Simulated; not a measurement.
# HfTeS (P3m1): reference runs

How does HfTeS come out in PBEsol? The cell is run as given and disturbed.

Program: an electronic-structure code. These are calculated values, not measurements. Logs are shortened: lines on timing, memory, paths and dates and some standing lists are left out, and cuts for length are marked.

### Step 1. The crystal as given

It takes space group P3m1 (No. 156, trigonal). Conventional cell: a = 3.815 Å, b = 3.815 Å, c = 6.606 Å, α = 90.00°, β = 90.00°, γ = 120.00°. Around Hf (site symmetry 3m) lie 3 S at 2.54 Å and 3 Te at 2.89 Å. Te (site symmetry 3m) has 3 Hf at 2.89 Å as nearest neighbours. S (site symmetry 3m) is surrounded by 3 Hf at 2.54 Å.

The cell comes from a database or a generator and needn't be the stable form of this composition.

### Step 2. Single point, PBEsol

File input.yaml:

```yaml
crystal:
  lattice:
    - [3.8153823525, 0.0, 0.0]
    - [-1.9076911762, 3.3042180424, 0.0]
    - [0.0, 0.0, 6.6061161862]
  atoms:
    - { symbol: Hf, position: [0.3333333333, 0.6666666667, 0.02986153] }
    - { symbol: Te, position: [0.0, 0.0, 0.74742521] }
    - { symbol: S, position: [0.6666666667, 0.3333333333, 0.22271426] }
hamiltonian:
  xc: pbesol
  pseudopotentials: { kind: paw }
kpoints:
  mp_grid: { grid: [8, 8, 4] }
scf:
  occupations: { method: fermi_dirac, width: 0.05 }
output:
  forces: true
  stress: true
  eigenvalues: true
```

Potentials or basis: built-in PAW.

Launch:

```bash
$ dft run input.yaml --threads 2 --pin off --max-ram 5632MiB --backend cpu --events-out ev --progress --plain --runs-dir out
```

Output:

```text
Warning: RAYON_NUM_THREADS=2 ignored (pool sized by the plan → 2); use --threads N
Engine: dft, x86_64-unknown-linux-gnu
Pseudopotentials: kind: paw
Pseudopotential: Hf, paw, valence charge 26, recommended cutoff 420 eV (normal), Hf.paw
Pseudopotential: Te, paw, valence charge 16, recommended cutoff 420 eV (normal), Te.paw
Pseudopotential: S, paw, valence charge 6, recommended cutoff 420 eV (normal), S.paw
Functional definition: PBEsol
  exchange = pbesol_x
  correlation = pbesol_c
Crystal: 3 atoms, lattice volume = 83.282 Å³
Basis set: ecut = 420 eV, 1631 PW (Γ), exchange–correlation on 54×54×90 points (8 copies of the dense FFT grid, shifted against one another)
Bands: 29, of which v1, the nominal top of the filled ones, is band 24 counted from 1 (23 counted from 0)
Symmetry: 6 space group operations
Space group: P3m1 (ITA 156), of the structure as read, at distance tolerance 4.4e-5 Å
k-points: 35 of 256 (time reversal used)
Non-local potential: Hf, projectors of the file, l = 0: 3, l = 1: 2, l = 2: 2, l = 3: 3
Non-local potential: Te, projectors of the file, l = 0: 2, l = 1: 2, l = 2: 2, l = 3: 2
Non-local potential: S, projectors of the file, l = 0: 2, l = 1: 2, l = 2: 2
PAW form: soft (Blöchl's): semilocal exchange-correlation on the pseudo side does not see the compensation charge
PAW frozen core: Hf, regenerated for the run's functional, and the local potential with it (the file was generated under x = pbe(κ = 0.804, μ = 0.2195149727645171), c = pbe(β = 0.06672455060314922))
PAW frozen core: Te, regenerated for the run's functional, and the local potential with it (the file was generated under x = pbe(κ = 0.804, μ = 0.2195149727645171), c = pbe(β = 0.06672455060314922))
PAW frozen core: S, regenerated for the run's functional, and the local potential with it (the file was generated under x = pbe(κ = 0.804, μ = 0.2195149727645171), c = pbe(β = 0.06672455060314922))
PAW one-centre angular grid: Hf, 590 points (default); XC on 64 Gauss nodes
PAW one-centre angular grid: Te, 590 points (default); XC on 64 Gauss nodes
PAW one-centre angular grid: S, 110 points (default); XC on 64 Gauss nodes
Initial density: superposition of atomic densities (neutral atoms: chi_scale 0, normalization atom), corrected by the library's trained network
Initial wavefunctions: pseudopotential atomic-orbital guess
Functional: x = pbesol(κ = 0.804, μ = 0.12345679012345678), c = pbesol(β = 0.046)
SCF iter   1: F=—  HF=-23387.975487 eV  |F-HF|=—  |Δ(HF+E_count)|=         —  Δρ=5.53e-3  dr2=6.08e-2  ethr=1.77e-3  ⟨swp⟩=6.1  Hψ=4143  notcnv=0
preconditioner: auto → LDOS  [metal: Δε(μ)=0.043 eV  Ē_g=11.523 eV  σ=0.050 eV  W_gap=0.21  n_scr=22 (ndim 8)  ℏωp=22.3 eV  f_vac=0.124  D(μ)=0.89/eV (n_scr^D=2)  β→1.0]
SCF iter   2: F=—  HF=-23387.969218 eV  |F-HF|=—  |Δ(HF+E_count)|=   6.27e-3  Δρ=3.86e-3  dr2=3.06e-2  ethr=1.27e-4  ⟨swp⟩=3.0  Hψ=2097  notcnv=0
SCF iter   3: F=—  HF=-23387.962852 eV  |F-HF|=—  |Δ(HF+E_count)|=   6.37e-3  Δρ=6.58e-4  dr2=1.29e-3  ethr=6.38e-5  ⟨swp⟩=2.0  Hψ=1596  notcnv=0
SCF iter   4: F=—  HF=-23387.962687 eV  |F-HF|=—  |Δ(HF+E_count)|=   1.66e-4  Δρ=1.95e-4  dr2=5.73e-5  ethr=2.69e-6  ⟨swp⟩=2.4  Hψ=1481  notcnv=0
SCF iter   5: F=—  HF=-23387.962677 eV  |F-HF|=—  |Δ(HF+E_count)|=   9.07e-6  Δρ=5.12e-5  dr2=2.36e-6  ethr=1.19e-7  ⟨swp⟩=2.0  Hψ=1596  notcnv=0
SCF iter   6: F=—  HF=-23387.962678 eV  |F-HF|=—  |Δ(HF+E_count)|=   5.33e-7  Δρ=1.54e-5  dr2=1.31e-7  ethr=4.91e-9  ⟨swp⟩=2.0  Hψ=1622  notcnv=0
SCF iter   7: F=-23387.962678 eV  HF=-23387.962678 eV  |F-HF|=9.46e-11  |Δ(HF+E_count)|=   2.73e-9  Δρ=4.88e-6  dr2=1.36e-8  ethr=2.08e-10  ⟨swp⟩=5.8  Hψ=4195  notcnv=0
SCF 1 converged in 7 iterations: F = -23387.962678 eV  dr2 = 1.36e-8
SCF converged after 7 iterations
Free energy (F): -23387.962678 eV
Harris-Foulkes:  -23387.962678 eV  (|F-HF|=9.46e-11)
Internal energy: -23387.955618 eV  (E = F + TS)
E sigma→0 (E₀):  -23387.959148 eV
Entropy (-TS):   -0.007060 eV (-2.353 meV/atom)
Fermi energy:    10.000668 eV
--- Per-component energies (eV) ---
  E_band       = -470.271729
  E_kinetic    = 708.177518
  E_local      = -9651.412871  (includes V_loc(G=0)·N_el)
  E_nonlocal   = -1517.688807
  E_hartree    = 4705.006344
  E_xc         = -516.301741
  E_vxc        = -456.361568  (∫ρ·V_xc dr)
  E_paw        = -11975.132686  (= ΣΔE_a)
  E_vpaw       = 1037.004079  (= ΣTr[D̂ρ^β])
  E_aug_tail   = -0.000179  (compensation charges beyond the density's cutoff)
  E_ewald      = -5142.291051
  E_core_change = 1.687856  (= ΣΔE_core)
  E_smearing   = -0.007060  (= −TS)
  E_closure    = 0.000000  (closes the sum)
  Σ components = -23387.962678   (vs F -23387.962678, Δ=0.00e0)
--- Forces (eV/Å), atoms counted from 1 ---
  atom   1  Hf    -0.00000000     0.00000000     0.13500721
  atom   2  Te    -0.00000000    -0.00000000    -0.06265497
  atom   3  S     -0.00000000     0.00000000    -0.07224603
  max |Σ_I F_I| component: 1.06e-4 eV/Å
--- Stress (GPa, compression-positive) ---
       -2.658250       0.000000       0.000000
        0.000000      -2.658250      -0.000000
        0.000000      -0.000000      -0.462335
  P = ⅓ Tr σ = -1.9263 GPa (-19.263 kbar)
--- Band table (eV; the first three rows and the last of 35) ---
  k-point 0: bands = ["-53.0643", "-26.3936", "-26.3936", "-26.3647", "-26.3647", "-26.3496", "-21.7132", "-21.6742", "-21.6742", "-3.8272", "-3.0472", "-3.0232", "-3.0232", "-3.0220", "-3.0178", "-3.0178", "-2.9920", "-1.4740", "4.5149", "6.1854", "6.1854", "8.8143", "10.1042", "10.1042", "10.7062", "10.7062", "11.3469", "13.0926", "14.2036"]
  k-point 1: bands = ["-53.0643", "-26.3936", "-26.3936", "-26.3647", "-26.3647", "-26.3496", "-21.7133", "-21.6742", "-21.6742", "-3.8009", "-3.0471", "-3.0232", "-3.0232", "-3.0220", "-3.0178", "-3.0178", "-2.9847", "-1.5605", "4.8639", "6.1918", "6.1918", "8.0684", "10.0598", "10.0598", "10.6980", "10.6980", "11.5298", "13.5806", "14.3433"]
  k-point 2: bands = ["-53.0643", "-26.3936", "-26.3936", "-26.3647", "-26.3647", "-26.3496", "-21.7133", "-21.6742", "-21.6742", "-3.7736", "-3.0470", "-3.0232", "-3.0232", "-3.0220", "-3.0178", "-3.0178", "-2.9761", "-1.6472", "5.3565", "6.1983", "6.1983", "7.2940", "10.0169", "10.0169", "10.6894", "10.6894", "11.6127", "14.0394", "14.4926"]
  k-point 34: bands = ["-53.0610", "-26.3912", "-26.3879", "-26.3676", "-26.3660", "-26.3454", "-21.7696", "-21.7367", "-21.6838", "-3.2071", "-3.0398", "-3.0388", "-3.0262", "-3.0234", "-3.0218", "-3.0180", "-2.7603", "-0.5172", "4.8272", "5.4563", "5.8306", "6.8480", "7.4186", "7.6787", "11.0491", "11.7619", "12.0678", "13.8072", "14.8862"]
```

It took 3.5 s on 2 threads of AMD EPYC 7R43 (Zen 3), shared host; peak memory 0.44 GiB.

Results:

```yaml
Free_energy: -23387.9627 eV
Pressure: -1.9 GPa
Largest_force: 0.135 eV/Å
Band_gap_on_the_k_mesh: none (metal or under the smearing width)
```

Forces in eV/Å, atoms in the order of the input:
```
Hf   0.000  0.000  0.135
Te   0.000  0.000 -0.063
S    0.000  0.000 -0.072
```

Caveat: this functional lacks dispersion, which binds the layers, so the pressure and a relaxed spacing across them are unreliable; the PAW data sets come from PBE, with cores solved anew for the run's functional, which leaves a small shift of forces and pressure. The run has no spin-orbit coupling, so splittings on Hf, Te are missing.

### Step 3. Single point, PBEsol (atoms moved at random, drawn with an rms of 0.05 Å)

File input.yaml:

```yaml
crystal:
  lattice:
    - [3.8153823525, 0.0, 0.0]
    - [-1.9076911762, 3.3042180424, 0.0]
    - [0.0, 0.0, 6.6061161862]
  atoms:
    - { symbol: Hf, position: [0.331261, 0.663736, 0.027464] }
    - { symbol: Te, position: [0.010875, 0.022826, 0.751313] }
    - { symbol: S, position: [0.674822, 0.324564, 0.224225] }
hamiltonian:
  xc: pbesol
  pseudopotentials: { kind: paw }
kpoints:
  mp_grid: { grid: [8, 8, 4] }
scf:
  occupations: { method: fermi_dirac, width: 0.05 }
output:
  forces: true
  stress: true
  eigenvalues: true
```

Potentials or basis: built-in PAW.

Launch:

```bash
$ dft run input.yaml --threads 2 --pin off --max-ram 5632MiB --backend cpu --events-out ev --progress --plain --runs-dir out
```

Output:

```text
Warning: RAYON_NUM_THREADS=2 ignored (pool sized by the plan → 2); use --threads N
[... 8 set-up lines as earlier in the session ...]
Crystal: 3 atoms, lattice volume = 83.282 Å³
Basis set: ecut = 420 eV, 1631 PW (Γ), exchange–correlation on 54×54×90 points (8 copies of the dense FFT grid, shifted against one another)
Bands: 29, of which v1, the nominal top of the filled ones, is band 24 counted from 1 (23 counted from 0)
Symmetry: 1 space group operations
Space group: P1 (ITA 1), of the structure as read, at distance tolerance 4.4e-5 Å
k-points: 132 of 256 (time reversal used)
[... 5 set-up lines as earlier in the session ...]
[... 32 lines left out ...]
  E_vxc        = -456.561782  (∫ρ·V_xc dr)
  E_paw        = -11975.218914  (= ΣΔE_a)
  E_vpaw       = 1036.838647  (= ΣTr[D̂ρ^β])
  E_aug_tail   = -0.000178  (compensation charges beyond the density's cutoff)
  E_ewald      = -5107.559083
  E_core_change = 1.687856  (= ΣΔE_core)
  E_smearing   = -0.005776  (= −TS)
  E_closure    = 0.000000  (closes the sum)
  Σ components = -23387.927420   (vs F -23387.927420, Δ=0.00e0)
--- Forces (eV/Å), atoms counted from 1 ---
  atom   1  Hf     0.12587254     0.09615816     0.63392479
  atom   2  Te     0.09086124    -0.33908141    -0.44732973
  atom   3  S     -0.21672843     0.24291260    -0.18651614
  max |Σ_I F_I| component: 7.89e-5 eV/Å
--- Stress (GPa, compression-positive) ---
       -2.848613       0.341690      -0.846785
        0.341690      -1.511503       1.765734
       -0.846785       1.765734       0.550630
  P = ⅓ Tr σ = -1.2698 GPa (-12.698 kbar)
--- Band table (eV; the first three rows and the last of 132) ---
  k-point 0: bands = ["-53.0796", "-26.4254", "-26.4196", "-26.3934", "-26.3896", "-26.3749", "-21.7349", "-21.6931", "-21.6840", "-3.7798", "-3.0615", "-3.0395", "-3.0389", "-3.0362", "-3.0339", "-3.0274", "-3.0118", "-1.5189", "4.5179", "6.2151", "6.2857", "8.8561", "9.9258", "10.0193", "10.6555", "10.7601", "11.2626", "13.1347", "14.1018"]
  k-point 1: bands = ["-53.0796", "-26.4254", "-26.4196", "-26.3934", "-26.3896", "-26.3749", "-21.7349", "-21.6931", "-21.6840", "-3.7518", "-3.0614", "-3.0394", "-3.0387", "-3.0361", "-3.0339", "-3.0272", "-3.0049", "-1.6069", "4.8657", "6.2201", "6.2936", "8.1009", "9.8916", "9.9722", "10.6466", "10.7494", "11.4603", "13.6034", "14.2565"]
  k-point 2: bands = ["-53.0796", "-26.4254", "-26.4196", "-26.3934", "-26.3896", "-26.3749", "-21.7350", "-21.6931", "-21.6840", "-3.7226", "-3.0613", "-3.0394", "-3.0387", "-3.0360", "-3.0339", "-3.0271", "-2.9964", "-1.6954", "5.3548", "6.2237", "6.3016", "7.3272", "9.8565", "9.9277", "10.6370", "10.7393", "11.5514", "14.0273", "14.4270"]
  k-point 131: bands = ["-53.0766", "-26.4259", "-26.4117", "-26.3950", "-26.3916", "-26.3714", "-21.8077", "-21.7118", "-21.7063", "-3.2254", "-3.0545", "-3.0507", "-3.0445", "-3.0357", "-3.0308", "-3.0249", "-2.7881", "-0.7048", "4.2074", "5.5104", "6.3155", "6.7602", "8.1787", "8.6136", "10.0206", "12.3538", "12.4136", "13.5167", "14.1715"]
```

It took 12 s on 2 threads of AMD EPYC 7R43 (Zen 3), shared host; peak memory 0.59 GiB.

Results:

| Item | Value |
| --- | --- |
| Free energy | -23387.9274 eV |
| Pressure | -1.3 GPa |
| Largest force | 0.653 eV/Å |
| Band gap on the k mesh | none (metal or under the smearing width) |

Forces in eV/Å, atoms in the order of the input:
```
Hf   0.126  0.096  0.634
Te   0.091 -0.339 -0.447
S   -0.217  0.243 -0.187
```

Stress tensor (GPa, compression positive):
```
-2.85  0.34 -0.85
 0.34 -1.51  1.77
-0.85  1.77  0.55
```

Caveat: the PAW data sets come from PBE, with cores solved anew for the run's functional, which leaves a small shift of forces and pressure. The run has no spin-orbit coupling, so splittings on Hf, Te are missing.
